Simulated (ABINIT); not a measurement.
## TeAs in ABINIT: convergence with cutoff

Crystal: TeAs.

```
Te As
1.0
     0.00000    2.96767    2.96767
     2.96767    0.00000    2.96767
     2.96767    2.96767    0.00000
Te As
1 1
Direct
  0.50000 0.50000 0.50000
  0.00000 0.00000 0.00000
```

The cell comes from a database or a generator and needn't be the stable form of this composition.

- Program: ABINIT 10.8.3 (patched build)
- Task: single point
- Functional: r2SCAN
- Potentials or basis: SG15 NC PBE v1.2
- Cutoff: 395 eV
- k mesh: 5 × 5 × 5
- Occupations: fermi-dirac, width 0.05 eV
- Spin: no spin polarisation

These are the settings of the first run; the series varies cutoff, with any setting tied to it.

Hardware: 1 thread of Arm Neoverse V2, with other jobs on the host.

```tsv
cutoff	energy less the tightest run, at zero smearing (meV/atom)	SCF cycles	CPU time (s)	peak memory (GiB)
14.5 Ha	3162.19	8	12	0.06
18 Ha	269.32	8	14	0.06
21.5 Ha	21.85	8	21	0.07
25 Ha	5.66	8	22	0.07
30.5 Ha	1.25	9	33	0.08
36 Ha	0.38	9	48	0.09
41.5 Ha	2.27	9	57	0.11
48.5 Ha	0.37	9	72	0.11
57.5 Ha	0.00	9	110	0.16
```

Against the tightest run, the energy stays within 1 meV/atom from 48.5 Ha on. The tightest run that finished is the yardstick and may itself not be fully converged.

Caveat, for the tightest run too: the k mesh is coarse (spacing up to 0.37 Å⁻¹), so the values aren't converged. Spin-orbit coupling is left out, which matters for the levels of Te.
